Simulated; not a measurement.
# C₁₁H₂₂Se: a spread of methods and bases

Aim: run C₁₁H₂₂Se under a spread of inputs, and see what each costs and gives.

Program: an electronic-structure code, Gaussian basis. Level of theory: the settings change from run to run. These are calculated values, not measurements.

3 further runs of the same task are left out: 3 that didn't finish.

## Step 1: The relaxed structure

An earlier PBE-D4/def2-SVP relaxation fixed the geometry.

SMILES `C=CCCCCCCCCC[SeH]`, 34 atoms, charge 0, spin multiplicity 1.

Atoms are counted from 1 here; the program's logs count them from 0.

Bond lengths: C1–C2 1.344 Å, C1–H13 1.103 Å, C1–H14 1.101 Å, C2–C3 1.502 Å, C2–H15 1.107 Å, C3–C4 1.539 Å, C3–H16 1.112 Å, C3–H17 1.115 Å, C4–C5 1.531 Å, C4–H18 1.112 Å, C4–H19 1.114 Å, C5–C6 1.532 Å, C5–H20 1.114 Å, C5–H21 1.113 Å, C6–C7 1.534 Å, C6–H22 1.114 Å, C6–H23 1.112 Å, C7–C8 1.534 Å and more. Angles: C2–C1–H13 121.2°, C2–C1–H14 121.8°, H13–C1–H14 116.9°, C1–C2–C3 125.4°, C1–C2–H15 118.8°, C3–C2–H15 115.8°, C2–C3–C4 113.3°, C2–C3–H16 109.7°, C2–C3–H17 109.3°, C4–C3–H16 109.7°, C4–C3–H17 108.4°, H16–C3–H17 106.3°, C3–C4–C5 113.6°, C3–C4–H18 108.9°, C3–C4–H19 109.4°, C5–C4–H18 109.8°, C5–C4–H19 109.3°, H18–C4–H19 105.5° and more.

## Step 2: r2SCAN0/def2-SVP

This run has atoms shaken by 0.08 Å, a point charge of 1.00 e beside it, D3(BJ) dispersion, relativity set to scalar.

Contents of in.yaml:

```yaml
crystal:
  periodic: [false, false, false]
  atoms:
    - {symbol: C, position_ang: [-6.228530, 1.084117, -0.104211]}
    - {symbol: C, position_ang: [-5.310008, 0.327013, 0.329435]}
    - {symbol: C, position_ang: [-3.748842, 0.518696, 0.615163]}
    - {symbol: C, position_ang: [-2.854575, -0.385349, -0.412619]}
    - {symbol: C, position_ang: [-1.361797, -0.019668, -0.212163]}
    - {symbol: C, position_ang: [-0.541285, -0.660353, -1.198588]}
    - {symbol: C, position_ang: [0.932566, -0.477832, -1.176561]}
    - {symbol: C, position_ang: [1.668851, -1.137299, 0.183888]}
    - {symbol: C, position_ang: [3.003611, -1.168815, 0.341339]}
    - {symbol: C, position_ang: [3.487518, 0.421760, 0.658101]}
    - {symbol: C, position_ang: [5.069588, 0.275178, 0.619944]}
    - {symbol: Se, position_ang: [5.949859, 2.235954, 0.932438]}
    - {symbol: H, position_ang: [-5.759163, 2.076469, -0.161315]}
    - {symbol: H, position_ang: [-6.978292, 0.858500, -0.119038]}
    - {symbol: H, position_ang: [-5.628719, -0.898706, 0.522673]}
    - {symbol: H, position_ang: [-3.635139, 1.613569, 0.619857]}
    - {symbol: H, position_ang: [-3.523281, 0.172438, 1.564132]}
    - {symbol: H, position_ang: [-3.136150, 0.078619, -1.390298]}
    - {symbol: H, position_ang: [-3.090086, -1.561103, -0.364378]}
    - {symbol: H, position_ang: [-1.224400, 1.180630, -0.173106]}
    - {symbol: H, position_ang: [-1.157074, -0.274304, 0.815785]}
    - {symbol: H, position_ang: [-0.623597, -1.730519, -1.241220]}
    - {symbol: H, position_ang: [-0.795941, -0.339826, -2.165463]}
    - {symbol: H, position_ang: [1.445368, -0.965093, -1.895479]}
    - {symbol: H, position_ang: [1.221382, 0.408727, -0.920498]}
    - {symbol: H, position_ang: [1.152399, -0.674383, 1.239904]}
    - {symbol: H, position_ang: [1.230226, -2.206008, 0.266938]}
    - {symbol: H, position_ang: [3.500233, -1.801017, 1.197091]}
    - {symbol: H, position_ang: [3.529544, -1.458268, -0.726418]}
    - {symbol: H, position_ang: [3.341555, 1.062618, -0.206361]}
    - {symbol: H, position_ang: [3.280185, 0.678169, 1.314941]}
    - {symbol: H, position_ang: [5.532688, -0.271107, 1.359521]}
    - {symbol: H, position_ang: [5.737420, -0.100485, -0.176321]}
    - {symbol: H, position_ang: [5.417299, 2.675264, -0.319709]}
basis:
  gaussian: {orbitals: def2-SVP, point_charges: [{charge: 1.00, position_ang: [9.892, 0.826, 0.906]}]}
hamiltonian: {xc: {name: r2SCAN0}, dispersion: d3bj, pseudopotentials: {relativity: scalar}}
scf: {omitted_lower_state_checks: [starts]}
```

On the command line:

```
$ dft run in.yaml --threads 4 --pin off --events-out ev --progress --plain --max-ram 6963MiB
```

Output:

```text
Warning: the engine holds no damping parameters fitted to this dispersion correction and functional, so the run takes those fitted to r2scan0 beside the three-body term, which d3bj leaves out (hamiltonian.dispersion, under Limitations)
Functional definition: r2SCAN0
  name "r2SCAN0"
  cite "Bursch, Neugebauer, Ehlert & Grimme, J. Chem. Phys. 156, 134105 (2022) doi:10.1063/5.0086040"
  cite "Furness, Kaplan, Ning, Perdew & Sun, J. Phys. Chem. Lett. 11, 8208 (2020) doi:10.1021/acs.jpclett.0c02405"
  cite "Furness, Kaplan, Ning, Perdew & Sun, J. Phys. Chem. Lett. 11, 9248 (2020) doi:10.1021/acs.jpclett.0c03077"
  parent r2scan
  parameter a = 0.25
  parameter k0 = 0.174
  parameter k1 = 0.065
  parameter a1 = 4.9479
  exchange = (1 - a)*r2scan_x(k0 = k0, k1 = k1, a1 = a1) + a*exact_x
  correlation = r2scan_c
these checks for a lower state are left out or cut short: starts
3412 factors; their error is unknown
mean field evaluation 1: about -77660.8935 eV, gradient 8.0e1 eV
mean field evaluation 2: about -77659.0568 eV, gradient 8.4e1 eV
mean field evaluation 4: about -77677.7434 eV, gradient 4.6e0 eV
mean field evaluation 8: about -77677.8059 eV, gradient 7.7e-2 eV
mean field evaluation 16: about -77677.8265 eV, gradient 2.7e-4 eV
mean field -77677.82646620 eV, -2854.6074707110 hartree, gradient 6.3e-5 eV, S^2 0.000000; 0 other end points of the search recorded, 0 dependent functions left out
reference -77677.82648067 eV, -2854.6074712428 hartree; 61, 61 occupied and 235, 235 virtual orbitals, 3412 factors
Total energy: -77678.12916554 eV, -2854.6185947067 hartree
Relativity: scalar
Checks for a lower state left out: starts
```

Wall time 15 s (4 threads of Arm Neoverse V1, shared host); peak memory 1.5 GiB.

## Step 3: RPBE/6-31G*

Contents of in.yaml:

```yaml
crystal:
  periodic: [false, false, false]
  atoms:
    - {symbol: C, position_ang: [-6.184185, 1.101713, 0.052600]}
    - {symbol: C, position_ang: [-5.259912, 0.186012, 0.390593]}
    - {symbol: C, position_ang: [-3.798231, 0.461142, 0.600108]}
    - {symbol: C, position_ang: [-2.892806, -0.258032, -0.415124]}
    - {symbol: C, position_ang: [-1.398464, -0.031257, -0.172069]}
    - {symbol: C, position_ang: [-0.504935, -0.715660, -1.211901]}
    - {symbol: C, position_ang: [1.000777, -0.487975, -1.023062]}
    - {symbol: C, position_ang: [1.594377, -1.151769, 0.226311]}
    - {symbol: C, position_ang: [3.123470, -1.061405, 0.328828]}
    - {symbol: C, position_ang: [3.664868, 0.360780, 0.532716]}
    - {symbol: C, position_ang: [5.186438, 0.395009, 0.637576]}
    - {symbol: Se, position_ang: [5.949282, 2.182337, 1.006921]}
    - {symbol: H, position_ang: [-5.917052, 2.164831, -0.073738]}
    - {symbol: H, position_ang: [-7.239627, 0.830229, -0.106816]}
    - {symbol: H, position_ang: [-5.573319, -0.868974, 0.508188]}
    - {symbol: H, position_ang: [-3.612728, 1.556706, 0.556585]}
    - {symbol: H, position_ang: [-3.504733, 0.135483, 1.625198]}
    - {symbol: H, position_ang: [-3.163127, 0.078571, -1.440431]}
    - {symbol: H, position_ang: [-3.107066, -1.350683, -0.393955]}
    - {symbol: H, position_ang: [-1.185866, 1.062178, -0.170314]}
    - {symbol: H, position_ang: [-1.140328, -0.387016, 0.850228]}
    - {symbol: H, position_ang: [-0.712963, -1.810231, -1.209864]}
    - {symbol: H, position_ang: [-0.800192, -0.357686, -2.222813]}
    - {symbol: H, position_ang: [1.538412, -0.876300, -1.916682]}
    - {symbol: H, position_ang: [1.199783, 0.606786, -1.004075]}
    - {symbol: H, position_ang: [1.143069, -0.712529, 1.143710]}
    - {symbol: H, position_ang: [1.299248, -2.224565, 0.229880]}
    - {symbol: H, position_ang: [3.469937, -1.699705, 1.171432]}
    - {symbol: H, position_ang: [3.577927, -1.500719, -0.588531]}
    - {symbol: H, position_ang: [3.345621, 1.015196, -0.307106]}
    - {symbol: H, position_ang: [3.220726, 0.805419, 1.449835]}
    - {symbol: H, position_ang: [5.544382, -0.221703, 1.488485]}
    - {symbol: H, position_ang: [5.669910, -0.005242, -0.276326]}
    - {symbol: H, position_ang: [5.467306, 2.779050, -0.266356]}
basis:
  gaussian: {orbitals: "6-31G*"}
hamiltonian: {xc: {name: RPBE}}
scf: {omitted_lower_state_checks: [starts]}
output: {forces: true}
```

The command is unchanged.

Output:

```text
Functional definition: RPBE
  name "RPBE"
  cite "Hammer, Hansen & Nørskov, Phys. Rev. B 59, 7413 (1999) doi:10.1103/PhysRevB.59.7413"
  cite "Perdew, Burke & Ernzerhof, Phys. Rev. Lett. 77, 3865 (1996) doi:10.1103/PhysRevLett.77.3865"
  parameter kappa = 0.804
  parameter beta = 0.06672455060314922
  exchange = rpbe_x(kappa = kappa, mu = beta*pi^2/3)
  correlation = pbe_c(beta = beta)
these checks for a lower state are left out or cut short: starts
3173 factors; their error is unknown
mean field evaluation 1: about -77082.9934 eV, gradient 9.2e1 eV
mean field evaluation 2: about -77053.4729 eV, gradient 1.4e2 eV
mean field evaluation 4: about -77104.6597 eV, gradient 1.1e1 eV
mean field evaluation 8: about -77104.9402 eV, gradient 3.8e-1 eV
mean field evaluation 16: about -77104.6879 eV, gradient 1.8e-3 eV
mean field -77104.68786629 eV, -2833.5450156515 hartree, gradient 2.7e-5 eV, S^2 0.000000; 0 other end points of the search recorded, 0 dependent functions left out
the calculation of the forces begins
reference -77104.68791538 eV, -2833.5450174557 hartree; 61, 61 occupied and 183, 183 virtual orbitals, 3173 factors
Total energy: -77104.68791538 eV, -2833.5450174557 hartree
Atom 0 at    -6.184185     1.101713     0.052600 Å, force    -0.210705     0.206857    -0.066062 eV/Å
Atom 1 at    -5.259912     0.186012     0.390593 Å, force    -0.261616    -0.308185    -0.005430 eV/Å
Atom 2 at    -3.798231     0.461142     0.600108 Å, force     0.156788     0.280917     0.399354 eV/Å
Atom 3 at    -2.892806    -0.258032    -0.415124 Å, force    -0.205137    -0.288459    -0.404765 eV/Å
Atom 4 at    -1.398464    -0.031257    -0.172069 Å, force     0.173773     0.284267     0.410543 eV/Å
Atom 5 at    -0.504935    -0.715660    -1.211901 Å, force    -0.202420    -0.298358    -0.374961 eV/Å
Atom 6 at     1.000777    -0.487975    -1.023062 Å, force     0.275175     0.285051    -0.319391 eV/Å
Atom 7 at     1.594377    -1.151769     0.226311 Å, force    -0.290275    -0.210632     0.362753 eV/Å
Atom 8 at     3.123470    -1.061405     0.328828 Å, force     0.329317    -0.419251    -0.044415 eV/Å
Atom 9 at     3.664868     0.360780     0.532716 Å, force    -0.297398     0.474376     0.027538 eV/Å
Atom 10 at     5.186438     0.395009     0.637576 Å, force     0.317413    -0.460140    -0.032029 eV/Å
Atom 11 at     5.949282     2.182337     1.006921 Å, force     0.207893     0.257401     0.177642 eV/Å
Atom 12 at    -5.917052     2.164831    -0.073738 Å, force    -0.093864    -0.182470     0.003101 eV/Å
Atom 13 at    -7.239627     0.830229    -0.106816 Å, force     0.176378     0.083062     0.034568 eV/Å
Atom 14 at    -5.573319    -0.868974     0.508188 Å, force     0.055159     0.165501    -0.029644 eV/Å
Atom 15 at    -3.612728     1.556706     0.556585 Å, force    -0.017938    -0.143262     0.003943 eV/Å
Atom 16 at    -3.504733     0.135483     1.625198 Å, force    -0.034722     0.046883    -0.104017 eV/Å
Atom 17 at    -3.163127     0.078571    -1.440431 Å, force     0.035770    -0.027011     0.122474 eV/Å
Atom 18 at    -3.107066    -1.350683    -0.393955 Å, force     0.016413     0.130863     0.013961 eV/Å
Atom 19 at    -1.185866     1.062178    -0.170314 Å, force    -0.025907    -0.117741    -0.012295 eV/Å
Atom 20 at    -1.140328    -0.387016     0.850228 Å, force    -0.042802     0.034904    -0.136212 eV/Å
Atom 21 at    -0.712963    -1.810231    -1.209864 Å, force     0.031003     0.124950    -0.007605 eV/Å
Atom 22 at    -0.800192    -0.357686    -2.222813 Å, force     0.046052    -0.031752     0.103640 eV/Å
Atom 23 at     1.538412    -0.876300    -1.916682 Å, force    -0.072795     0.033024     0.083094 eV/Å
Atom 24 at     1.199783     0.606786    -1.004075 Å, force    -0.038150    -0.143975    -0.014378 eV/Å
Atom 25 at     1.143069    -0.712529     1.143710 Å, force     0.074767    -0.061344    -0.118262 eV/Å
Atom 26 at     1.299248    -2.224565     0.229880 Å, force     0.053610     0.106518     0.002210 eV/Å
Atom 27 at     3.469937    -1.699705     1.171432 Å, force    -0.051957     0.065205    -0.084187 eV/Å
Atom 28 at     3.577927    -1.500719    -0.588531 Å, force    -0.057011     0.045357     0.107555 eV/Å
Atom 29 at     3.345621     1.015196    -0.307106 Å, force     0.058577    -0.099019     0.118088 eV/Å
Atom 30 at     3.220726     0.805419     1.449835 Å, force     0.065035    -0.071506    -0.116361 eV/Å
Atom 31 at     5.544382    -0.221703     1.488485 Å, force    -0.055642     0.091428    -0.118970 eV/Å
Atom 32 at     5.669910    -0.005242    -0.276326 Å, force    -0.069174     0.071110     0.144181 eV/Å
Atom 33 at     5.467306     2.779050    -0.266356 Å, force    -0.045607     0.075434    -0.125661 eV/Å
Dipole moment:    -0.161211    -0.296309    -0.168455 e Å
Checks for a lower state left out: starts
```

Run time: 6.5 s. Hardware: 4 threads of Arm Neoverse V1, shared host.

Largest force 0.561 eV/Å, dipole 1.81 D.

[end of part 1 of 2]
